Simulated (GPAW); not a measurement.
Runs of GPAW 26.7.0 on CoIr. It takes space group P-6m2 (No. 187, hexagonal). The conventional cell has a = 2.675 Å, b = 2.675 Å, c = 4.103 Å, α = 90.00°, β = 90.00°, γ = 120.00°. Ir (site symmetry -6m2) has 6 Co at 2.57 Å and 6 Ir at 2.67 Å as nearest neighbours. Co (site symmetry -6m2) has 6 Ir at 2.57 Å and 6 Co at 2.67 Å as nearest neighbours. The cell comes from a database or a generator and needn't be the stable form of this composition.

```csv
level,U,pressure (GPa),moment (μB)
PBEsol,-,(b),1.81
PBEsol+U,Co d U = 1 eV,-2.1,2.25
PBEsol+U,Co d U = 6 eV,7.9,2.62
PBEsol+U,Co d U = 2 eV,0.2,2.49
PBEsol+U,Co d U = 4 eV,2.8,(a)
```

Alike in all rows: task band structure; potentials or basis PAW data sets generated in the run's folder for this functional, pw; spin collinear, ferromagnetic start; cell as given; k mesh 8 × 8 × 5; cutoff (eV) 600; smearing fermi-dirac 0.05 eV.

Question: Fill in the values left out.

Answer: (a) 2.59; (b) -5.9.

Caveats: the U is typed as a test and isn't derived for this compound (some runs).

Wall times with 2 atoms in the input: PBEsol band structure, 61 s; PBEsol+U band structure (4 runs), 63 s to 4 min each. They ran on one thread of Arm Neoverse V2. The times give a sense of scale, and aren't a controlled comparison. The hosts were shared with other jobs, which can slow a run.
